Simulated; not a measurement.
# BeCdTeSe: from a guess to a relaxed structure, part 3 of 3

The task: take a trial cell of BeCdTeSe to zero force and stress.

DFT PBE, scalar-relativistic, plane waves, PAW. Earlier steps stand in the parts before.

### Step 5. Relaxation repeated from the relaxed cell

File input.yaml:

```yaml
crystal:
  lattice:
    - [3.8723340755, 0.0, 0.0]
    - [0.0, 3.8723340755, 0.0]
    - [0.0, 0.0, 6.1018324851]
  atoms:
    - { symbol: Be, position: [0.5, 0.5, 0.0] }
    - { symbol: Cd, position: [0.5, 0.5, 0.5] }
    - { symbol: Te, position: [0.0, 0.0, 0.0] }
    - { symbol: Se, position: [0.0, 0.0, 0.5] }
basis:
  ecutwfc: 420
kpoints:
  mp_grid: { grid: [12, 12, 8] }
hamiltonian:
  xc: pbe
scf:
  occupations: { method: gaussian, width: 0.1 }
output:
  forces: true
  stress: true
  eigenvalues: true
  write_density: true
  write_potential: true
  elf: true
  volumetric_format: npy
relax:
  adjacent_minimum: "off"
  f_tol: 0.01
  max_steps: 80
  cell: { stress_tol: 0.05 }
```

Started as:

```
$ dft run input.yaml --threads 1 --pin off --max-ram 2560MiB --backend cpu --events-out ev --progress --plain --runs-dir out
```

Standard output (excerpt; [...] marks lines left out):

```text
Warning: RAYON_NUM_THREADS=1 ignored (pool sized by the plan → 1); use --threads N
[...]
Pseudopotentials: kind: paw
Pseudopotential: Be, paw, valence charge 2, recommended cutoff 420 eV (normal), Be.paw
Pseudopotential: Cd, paw, valence charge 20, recommended cutoff 420 eV (normal), Cd.paw
Pseudopotential: Te, paw, valence charge 16, recommended cutoff 420 eV (normal), Te.paw
[...]
  F+E_penalty+E_count = -20795.47743659 eV   max|allowed force component| = 6.985e-28 eV/Å   (the final SCF, on the basis selected at the relaxed cell)
  cell:  # Å, volume = 91.4968 Å³
    - [3.8723340755, 0.0, 0.0]
    - [0.0, 3.8723340755, 0.0]
    - [0.0, 0.0, 6.1018324851]
  atoms:
    - { symbol: Be, position: [0.49999999999999994, 0.49999999999999994, 0.0] }
    - { symbol: Cd, position: [0.49999999999999994, 0.49999999999999994, 0.5000000000000001] }
    - { symbol: Te, position: [0.0, 0.0, 0.0] }
    - { symbol: Se, position: [0.0, 0.0, 0.5000000000000001] }
```

Run time: 1.7 min. Hardware: 1 thread of Intel Xeon at 2.50GHz (Skylake/Cascade Lake), shared host; peak memory 0.64 GiB.

Step by step:

```csv
step,E - E(step 1) (eV/cell),largest force component (eV/Å),pressure (GPa),volume (Å³)
1,0.0000,0.0000,0.00,91.50
2,0.0000,0.0000,0.00,91.50
```

Step 1 is the start. Step 2 repeats the geometry before it on a plane-wave basis chosen anew for that cell, so its energy need not be comparable with the rows above.

|  | before | after | change |
| --- | --- | --- | --- |
| a (Å) | 3.872 | 3.872 | 0.0 % |
| b (Å) | 3.872 | 3.872 | 0.0 % |
| c (Å) | 6.102 | 6.102 | 0.0 % |
| volume (Å³/atom) | 22.87 | 22.87 | 0.0 % |
| shortest distance (Å) | 2.738 | 2.738 | 0.0 % |
| space group (0.01 Å) | P4/mmm | P4/mmm | same |

The run keeps the 16 symmetry operations of the start, so it could not have lowered the symmetry.

Density in a lattice plane of the grid's cell (edges 3.87 and 6.10 Å, at 0.000 of the third edge), which holds Te and Se.

Ten even steps from '0' (0.03 e/Å³) to '9' (41.41 e/Å³):
```
2210000000000012
0000000000000000
0000000000000000
0000000000000000
0000000000000000
0000000000000000
0000000000000000
0000000000000000
4310000000000013
9610000000000016
4310000000000013
0000000000000000
0000000000000000
0000000000000000
0000000000000000
0000000000000000
0000000000000000
0000000000000000
2210000000000012
4310000000000013
```
Columns run along the first of these edges and rows up along the second, over one cell in 16 and 20 even steps from the bottom left corner. Atoms in the plane (fractional): Te at (0.00, 0.00), Se at (0.00, 0.50).

ELF in the same plane.

Values, 12 rows by 8 columns:
```
0.14 0.34 0.54 0.38 0.09 0.38 0.54 0.34
0.48 0.50 0.49 0.18 0.05 0.18 0.49 0.50
0.40 0.33 0.17 0.06 0.02 0.06 0.17 0.33
0.69 0.64 0.42 0.12 0.04 0.12 0.42 0.64
0.57 0.74 0.71 0.29 0.07 0.29 0.71 0.74
0.13 0.58 0.77 0.37 0.08 0.37 0.77 0.58
0.57 0.74 0.71 0.29 0.07 0.29 0.71 0.74
0.69 0.64 0.42 0.12 0.04 0.12 0.42 0.64
0.40 0.33 0.17 0.06 0.02 0.06 0.17 0.33
0.48 0.50 0.49 0.18 0.05 0.18 0.49 0.50
0.14 0.34 0.54 0.38 0.09 0.38 0.54 0.34
0.38 0.12 0.52 0.45 0.11 0.45 0.52 0.12
```
Columns run along the first of these edges and rows up along the second, over one cell in 8 and 12 even steps from the bottom left corner. Atoms in the plane (fractional): Te at (0.00, 0.00), Se at (0.00, 0.50).

Both are smooth fields of the valence electrons: close to the nuclei they are not physical.

The highest ELF values outside the cores: 0.81 in the shell around Se, 0.8 Å from Se; 0.77 on the Te–Be line, 1.4 Å from Te.

### Step 6. Changed: ecutwfc 500 eV

input.yaml, as its differences from that of step 5:

```diff
@@ -11,3 +11,3 @@
 basis:
-  ecutwfc: 420
+  ecutwfc: "500 eV"
 kpoints:
@@ -20,8 +20,4 @@
   forces: true
+  eigenvalues: true
   stress: true
-  eigenvalues: true
-  write_density: true
-  write_potential: true
-  elf: true
-  volumetric_format: npy
 relax:
```

Started as:

```
$ dft run input.yaml --threads 1 --pin off --max-ram 2560MiB --backend cpu --events-out ev --progress --plain --runs-dir out
```

Standard output (excerpt; [...] marks lines left out):

```text
Warning: RAYON_NUM_THREADS=1 ignored (pool sized by the plan → 1); use --threads N
[...]
[... 4 set-up lines as earlier in the session ...]
[...]
  F+E_penalty+E_count = -20795.48090237 eV   max|allowed force component| = 6.957e-28 eV/Å   (the final SCF, on the basis selected at the relaxed cell)
  cell:  # Å, volume = 91.4968 Å³
    - [3.8723340755, 0.0, 0.0]
    - [0.0, 3.8723340755, 0.0]
    - [0.0, 0.0, 6.1018324851]
  atoms:
    - { symbol: Be, position: [0.49999999999999994, 0.49999999999999994, 0.0] }
    - { symbol: Cd, position: [0.49999999999999994, 0.49999999999999994, 0.5000000000000001] }
    - { symbol: Te, position: [0.0, 0.0, 0.0] }
    - { symbol: Se, position: [0.0, 0.0, 0.5000000000000001] }
```

Wall time 2.4 min (1 thread of Intel Xeon at 2.50GHz (Skylake/Cascade Lake), shared host); peak memory 0.72 GiB.

```tsv
run	ending	energy change	pressure (GPa)	gap (eV)	force (eV/Å)	cycles	time
step 5	converged	0	0.0	0.00	0.00	-	1.7 min
variant	converged	-0.9 meV/atom	0.0	0.00	0.00	-	2.4 min
```

Changing the cutoff moves the energy by -0.9 meV/atom. More plane waves (500 against 420 eV) lower the energy, so the reference carries at least that much basis error.

### Step 7. Summary of results

The summary covers parts 1 to 3. Changes of volume or cell count from the first structure of part 1.

```
                              quantity                                                                      value
symmetry at the end (tolerance 0.05 Å)                                               space group P4/mmm (No. 123)
                     conventional cell  a = 3.872 Å, b = 3.872 Å, c = 6.102 Å, α = 90.00°, β = 90.00°, γ = 90.00°
                                volume                                                              22.87 Å³/atom
              energy over the elements                                                              +0.20 eV/atom
                       gap on the mesh                                                               none (metal)
```

In words: The space group P4/mmm (No. 123) is kept, and the volume per atom shrinks by 7.2 % from the first guess. With a positive formation energy it can't be a ground state. No finished test with a distortion of lower symmetry is shown, so the end may be a saddle point. Spin-orbit coupling is left out for Te.
